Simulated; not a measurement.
# C2H7GeIn: single points with varied inputs

Aim: run C2H7GeIn under a spread of inputs, and see what each costs and gives.

Method: the settings change from run to run; program: unnamed code, Gaussian basis.

## Step 1: The geometry

The geometry comes from an earlier relaxation with PBE0-D4 in a triple-zeta def2 set; it is a stationary point, not always the lowest conformer. In takes a core potential in def2 sets; no spin-orbit term is included.

11 atoms, charge 0, spin multiplicity 1.

Atoms are counted from 1 here; the program's logs count them from 0.

Bond lengths: C1–C2 1.336 Å, C1–H5 1.092 Å, C1–H6 1.090 Å, C2–Ge3 1.941 Å, C2–In4 2.149 Å, Ge3–H7 1.541 Å, Ge3–H8 1.541 Å, Ge3–H9 1.543 Å, In4–H10 1.728 Å, In4–H11 1.723 Å. Angles: C2–C1–H5 122.7°, C2–C1–H6 122.6°, H5–C1–H6 114.7°, C1–C2–Ge3 119.5°, C1–C2–In4 117.4°, Ge3–C2–In4 123.1°, C2–Ge3–H7 110.2°, C2–Ge3–H8 110.2°, C2–Ge3–H9 110.2°, H7–Ge3–H8 107.5°, H7–Ge3–H9 109.3°, H8–Ge3–H9 109.3°, C2–In4–H10 115.0°, C2–In4–H11 121.6°, H10–In4–H11 123.4°.

Geometry (Å):

```xyz
11
C2H7GeIn
C    -0.7315    1.4431   -0.0329
C    -0.1455    0.2428   -0.0717
Ge    0.7361   -0.4414    1.5163
In   -0.2341   -0.8422   -1.9244
H    -0.7387    2.0676    0.8629
H    -1.2407    1.8768   -0.8940
H     2.2247   -0.7117    1.2245
H     0.0976   -1.7761    1.9468
H     0.6191    0.5754    2.6704
H    -1.0707   -0.0353   -3.2029
H     0.4837   -2.3991   -2.0951
```

## Step 2: PBE0-DH/def2-TZVP

File in.yaml:

```yaml
crystal:
  periodic: [false, false, false]
  atoms:
    - {symbol: C, position_ang: [-0.731452, 1.443081, -0.032862]}
    - {symbol: C, position_ang: [-0.145489, 0.242835, -0.071662]}
    - {symbol: Ge, position_ang: [0.736069, -0.441418, 1.516343]}
    - {symbol: In, position_ang: [-0.234118, -0.842227, -1.924375]}
    - {symbol: H, position_ang: [-0.738705, 2.067626, 0.862927]}
    - {symbol: H, position_ang: [-1.240680, 1.876774, -0.893989]}
    - {symbol: H, position_ang: [2.224688, -0.711699, 1.224518]}
    - {symbol: H, position_ang: [0.097579, -1.776056, 1.946760]}
    - {symbol: H, position_ang: [0.619133, 0.575440, 2.670366]}
    - {symbol: H, position_ang: [-1.070721, -0.035276, -3.202927]}
    - {symbol: H, position_ang: [0.483696, -2.399091, -2.095088]}
basis:
  gaussian: {orbitals: def2-TZVP}
hamiltonian: {xc: {name: PBE0-DH}}
```

Launch:

```sh
$ dft run in.yaml --threads 4 --pin off --events-out ev --progress --plain --max-ram 10444MiB
```

What it wrote:

```text
Functional definition: PBE0-DH
  name "PBE0-DH"
  cite "Brémond & Adamo, J. Chem. Phys. 135, 024106 (2011) doi:10.1063/1.3604569"
  cite "Perdew, Burke & Ernzerhof, Phys. Rev. Lett. 77, 3865 (1996) doi:10.1103/PhysRevLett.77.3865"
  parameter a = 1/2
  parameter c = 1/8
  exchange = (1 - a)*pbe_x + a*exact_x
  correlation = (1 - c)*pbe_c + c*(mp2_os + mp2_ss)
1551 factors; integrals over basis functions are off by at most 1.1e-3 eV
mean field evaluation 1: about -63856.0502 eV, gradient 4.5e1 eV
mean field evaluation 2: about -63856.1211 eV, gradient 4.5e1 eV
mean field evaluation 4: about -63860.8862 eV, gradient 4.6e0 eV
mean field evaluation 8: about -63860.9426 eV, gradient 5.9e-1 eV
mean field evaluation 16: about -63860.9435 eV, gradient 1.3e-4 eV
mean field -63860.94346797 eV, -2346.8463859457 hartree, gradient 4.3e-6 eV, S^2 0.000000; 0 other end points of the search recorded, 0 dependent functions left out
15 core orbitals not correlated: weight in the atoms' cores, before any rotation towards them, 1.000 or more for the frozen orbitals, at most 0.000 for the correlated occupied ones
reference -63860.94349800 eV, -2346.8463870494 hartree; 21, 21 occupied and 166, 166 virtual orbitals, 1551 factors
second order -28.94186900 eV of doubles, -0.00000000 eV of singles
Total energy: -63864.56123163 eV, -2346.9793363080 hartree
```

It took 4.4 s on 4 threads of AMD EPYC 7B13, shared host; peak memory 0.6 GiB.

## Step 3: wB97/def2-SVP

in.yaml, as its differences from that of step 2:

```diff
@@ -15,3 +15,4 @@
 basis:
-  gaussian: {orbitals: def2-TZVP}
-hamiltonian: {xc: {name: PBE0-DH}}
+  gaussian: {orbitals: def2-SVP}
+hamiltonian: {xc: {name: wB97}}
+output: {forces: true}
```

Same command.

What it wrote:

```text
Functional definition: wB97
  name "wB97"
  cite "Chai & Head-Gordon, J. Chem. Phys. 128, 084106 (2008) doi:10.1063/1.2834918"
  cite "Becke, J. Chem. Phys. 107, 8554 (1997) doi:10.1063/1.475007"
  parameter omega = 0.4/bohr
  parameter cx1 = 1.13116
  parameter cx2 = -2.74915
  parameter cx3 = 12.0900
  parameter cx4 = -5.71642
  parameter css1 = -2.55352
  parameter css2 = 11.8926
  parameter css3 = -26.9452
  parameter css4 = 17.0927
  parameter cos1 = 3.99051
  parameter cos2 = -17.0066
  parameter cos3 = 1.07292
  parameter cos4 = 8.88211
  # The coefficients of nought are those of the uniform gas.
  exchange = spin_sum(e_x_unif_sr(omega)*poly(b97_u_x, 1, cx1, cx2, cx3, cx4)) + exact_x_lr(omega)
  correlation = spin_sum(e_c_pw_same_spin*poly(b97_u_same, 1, css1, css2, css3, css4))
      + integral(e_c_pw_opposite_spin*poly(b97_u_opposite, 1, cos1, cos2, cos3, cos4))
1389 factors; their error is unknown
437 factors; integrals over basis functions are off by at most 1.9e-5 eV
mean field evaluation 1: about -63871.4182 eV, gradient 3.3e1 eV
mean field evaluation 2: about -63872.6357 eV, gradient 2.6e1 eV
mean field evaluation 4: about -63874.1170 eV, gradient 1.6e0 eV
mean field evaluation 8: about -63874.1193 eV, gradient 1.0e-1 eV
mean field evaluation 16: about -63874.0593 eV, gradient 1.2e-4 eV
mean field -63874.05926926 eV, -2347.3283827530 hartree, gradient 2.6e-5 eV, S^2 0.000000; 0 other end points of the search recorded, 0 dependent functions left out
the calculation of the forces begins
reference -63874.05925548 eV, -2347.3283822465 hartree; 36, 36 occupied and 85, 85 virtual orbitals, 1389 factors
Total energy: -63874.05925548 eV, -2347.3283822465 hartree
Atom 0 at    -0.731452     1.443081    -0.032862 Å, force    -0.064938     0.134747     0.006882 eV/Å
Atom 1 at    -0.145489     0.242835    -0.071662 Å, force     0.271156    -0.507648     0.052291 eV/Å
Atom 2 at     0.736069    -0.441418     1.516343 Å, force     0.019072    -0.030648     0.011119 eV/Å
Atom 3 at    -0.234118    -0.842227    -1.924375 Å, force    -0.009667    -0.007974    -0.040356 eV/Å
Atom 4 at    -0.738705     2.067626     0.862927 Å, force     0.001041     0.227810     0.337555 eV/Å
Atom 5 at    -1.240680     1.876774    -0.893989 Å, force    -0.195440     0.169238    -0.326319 eV/Å
Atom 6 at     2.224688    -0.711699     1.224518 Å, force    -0.048466     0.015149     0.015798 eV/Å
Atom 7 at     0.097579    -1.776056     1.946760 Å, force     0.019177     0.049087    -0.007127 eV/Å
Atom 8 at     0.619133     0.575440     2.670366 Å, force    -0.000053    -0.036722    -0.054514 eV/Å
Atom 9 at    -1.070721    -0.035276    -3.202927 Å, force     0.017241    -0.027726     0.010211 eV/Å
Atom 10 at     0.483696    -2.399091    -2.095088 Å, force    -0.009123     0.014687    -0.005539 eV/Å
Dipole moment:    -0.067811     0.096516    -0.057667 e Å
```

Wall time 3.2 s (4 threads of AMD EPYC 7B13, shared host).

Largest force 0.578 eV/Å, dipole 0.63 D.

## Step 4: r2SCAN50/def2-SVPD

This run has charge +1, multiplicity 2, finite nuclei, a point charge of 1.00 e beside it, D3(BJ) dispersion, relativity set to scalar.

in.yaml, as its differences from that of step 3:

```diff
@@ -15,4 +15,6 @@
 basis:
-  gaussian: {orbitals: def2-SVP}
-hamiltonian: {xc: {name: wB97}}
+  gaussian: {orbitals: def2-SVPD, nuclear_model: gaussian, point_charges: [{charge: 1.00, position_ang: [6.473, -0.931, 0.660]}]}
+total_charge: 1
+magnetization: {spin_polarized: true, initial_magnetization: 1}
+hamiltonian: {xc: {name: r2SCAN50}, dispersion: d3bj, pseudopotentials: {relativity: scalar}}
 output: {forces: true}
```

Launched as before.

What it wrote:

```text
Warning: the engine holds no damping parameters fitted to this dispersion correction and functional, so the run takes those fitted to r2scan50 beside the three-body term, which d3bj leaves out (hamiltonian.dispersion, under Limitations)
Functional definition: r2SCAN50
  name "r2SCAN50"
  cite "Bursch, Neugebauer, Ehlert & Grimme, J. Chem. Phys. 156, 134105 (2022) doi:10.1063/5.0086040"
  cite "Furness, Kaplan, Ning, Perdew & Sun, J. Phys. Chem. Lett. 11, 8208 (2020) doi:10.1021/acs.jpclett.0c02405"
  cite "Furness, Kaplan, Ning, Perdew & Sun, J. Phys. Chem. Lett. 11, 9248 (2020) doi:10.1021/acs.jpclett.0c03077"
  parent r2scan
  parameter a = 0.5
  parameter k0 = 0.174
  parameter k1 = 0.065
  parameter a1 = 4.9479
  exchange = (1 - a)*r2scan_x(k0 = k0, k1 = k1, a1 = a1) + a*exact_x
  correlation = r2scan_c
1747 factors; integrals over basis functions are off by at most 1.3e-3 eV
mean field evaluation 1: about -64311.5146 eV, gradient 4.0e1 eV
mean field evaluation 2: about -64287.8098 eV, gradient 6.7e1 eV
mean field evaluation 4: about -64321.2224 eV, gradient 2.8e0 eV
mean field evaluation 8: about -64321.6141 eV, gradient 2.4e0 eV
mean field evaluation 16: about -64322.3822 eV, gradient 7.2e-2 eV
mean field evaluation 32: about -64321.2789 eV, gradient 5.5e0 eV
mean field -64322.38246241 eV, -2363.8039562166 hartree, gradient 1.9e-5 eV, S^2 0.777109; 6 other end points of the search recorded, 0 dependent functions left out
the calculation of the forces begins
reference -64322.38247387 eV, -2363.8039566378 hartree; 36, 35 occupied and 130, 131 virtual orbitals, 1747 factors
Total energy: -64322.48019283 eV, -2363.8075477434 hartree
Relativity: scalar
Atom 0 at    -0.731452     1.443081    -0.032862 Å, force     0.441939    -1.388386    -0.764352 eV/Å
Atom 1 at    -0.145489     0.242835    -0.071662 Å, force    -1.067608     3.413172     1.500231 eV/Å
Atom 2 at     0.736069    -0.441418     1.516343 Å, force     0.867394    -1.666651     1.448133 eV/Å
Atom 3 at    -0.234118    -0.842227    -1.924375 Å, force    -0.114971    -1.659504    -2.152210 eV/Å
Atom 4 at    -0.738705     2.067626     0.862927 Å, force     0.039453    -0.086602     0.077023 eV/Å
Atom 5 at    -1.240680     1.876774    -0.893989 Å, force    -0.045534     0.065692     0.016579 eV/Å
Atom 6 at     2.224688    -0.711699     1.224518 Å, force    -0.414121     0.182747    -0.179405 eV/Å
Atom 7 at     0.097579    -1.776056     1.946760 Å, force     0.109733     0.466574    -0.363180 eV/Å
Atom 8 at     0.619133     0.575440     2.670366 Å, force    -0.176490     0.016210    -0.750309 eV/Å
Atom 9 at    -1.070721    -0.035276    -3.202927 Å, force     0.050178     0.353669     0.606879 eV/Å
Atom 10 at     0.483696    -2.399091    -2.095088 Å, force     0.068730     0.336084     0.525948 eV/Å
Dipole moment:    -0.501816     0.542096    -0.060277 e Å
```

It took 20 s on 4 threads of AMD EPYC 7B13, shared host; peak memory 0.82 GiB.

Largest force 3.878 eV/Å, ⟨S²⟩ 0.777.

## Step 5: r2SCAN0/def2-TZVPP

Set apart from the defaults: D3(BJ) with three-body dispersion, the search for lower states set to light.

in.yaml, as its differences from that of step 4:

```diff
@@ -15,6 +15,5 @@
 basis:
-  gaussian: {orbitals: def2-SVPD, nuclear_model: gaussian, point_charges: [{charge: 1.00, position_ang: [6.473, -0.931, 0.660]}]}
-total_charge: 1
-magnetization: {spin_polarized: true, initial_magnetization: 1}
-hamiltonian: {xc: {name: r2SCAN50}, dispersion: d3bj, pseudopotentials: {relativity: scalar}}
+  gaussian: {orbitals: def2-TZVPP}
+hamiltonian: {xc: {name: r2SCAN0}, dispersion: d3bjatm}
+scf: {lower_state_search: light}
 output: {forces: true}
```

Launched as before.

What it wrote:

```text
Functional definition: r2SCAN0
  name "r2SCAN0"
  cite "Bursch, Neugebauer, Ehlert & Grimme, J. Chem. Phys. 156, 134105 (2022) doi:10.1063/5.0086040"
  cite "Furness, Kaplan, Ning, Perdew & Sun, J. Phys. Chem. Lett. 11, 8208 (2020) doi:10.1021/acs.jpclett.0c02405"
  cite "Furness, Kaplan, Ning, Perdew & Sun, J. Phys. Chem. Lett. 11, 9248 (2020) doi:10.1021/acs.jpclett.0c03077"
  parent r2scan
  parameter a = 0.25
  parameter k0 = 0.174
  parameter k1 = 0.065
  parameter a1 = 4.9479
  exchange = (1 - a)*r2scan_x(k0 = k0, k1 = k1, a1 = a1) + a*exact_x
  correlation = r2scan_c
1655 factors; their error is unknown
mean field evaluation 1: about -63870.9183 eV, gradient 5.3e1 eV
mean field evaluation 2: about -63859.1171 eV, gradient 8.0e1 eV
mean field evaluation 4: about -63877.4899 eV, gradient 3.9e0 eV
mean field evaluation 8: about -63877.5198 eV, gradient 1.9e-1 eV
mean field evaluation 16: about -63877.8334 eV, gradient 3.3e-4 eV
mean field -63877.83341570 eV, -2347.4670800766 hartree, gradient 4.7e-5 eV, S^2 0.000000; 0 other end points of the search recorded, 0 dependent functions left out
the calculation of the forces begins
reference -63877.83343017 eV, -2347.4670806083 hartree; 36, 36 occupied and 222, 222 virtual orbitals, 1655 factors
Total energy: -63877.91923781 eV, -2347.4702339807 hartree
Atom 0 at    -0.731452     1.443081    -0.032862 Å, force     0.012271    -0.023000     0.002427 eV/Å
Atom 1 at    -0.145489     0.242835    -0.071662 Å, force    -0.040415     0.101514     0.030106 eV/Å
Atom 2 at     0.736069    -0.441418     1.516343 Å, force     0.011757    -0.002609     0.031043 eV/Å
Atom 3 at    -0.234118    -0.842227    -1.924375 Å, force    -0.009169     0.001235    -0.025285 eV/Å
Atom 4 at    -0.738705     2.067626     0.862927 Å, force     0.004782    -0.105762    -0.141210 eV/Å
Atom 5 at    -1.240680     1.876774    -0.893989 Å, force     0.084816    -0.077523     0.135711 eV/Å
Atom 6 at     2.224688    -0.711699     1.224518 Å, force    -0.147406     0.026182     0.027198 eV/Å
Atom 7 at     0.097579    -1.776056     1.946760 Å, force     0.062731     0.131463    -0.044114 eV/Å
Atom 8 at     0.619133     0.575440     2.670366 Å, force     0.011533    -0.101965    -0.116575 eV/Å
Atom 9 at    -1.070721    -0.035276    -3.202927 Å, force     0.055794    -0.053509     0.085869 eV/Å
Atom 10 at     0.483696    -2.399091    -2.095088 Å, force    -0.046694     0.103975     0.014829 eV/Å
Dipole moment:    -0.066533     0.101079    -0.047279 e Å
```

Run time: 6.5 s. Hardware: 4 threads of AMD EPYC 7B13, shared host; peak memory 0.9 GiB.

Largest force 0.178 eV/Å, dipole 0.62 D.

(Continued in part 2 of 2.)
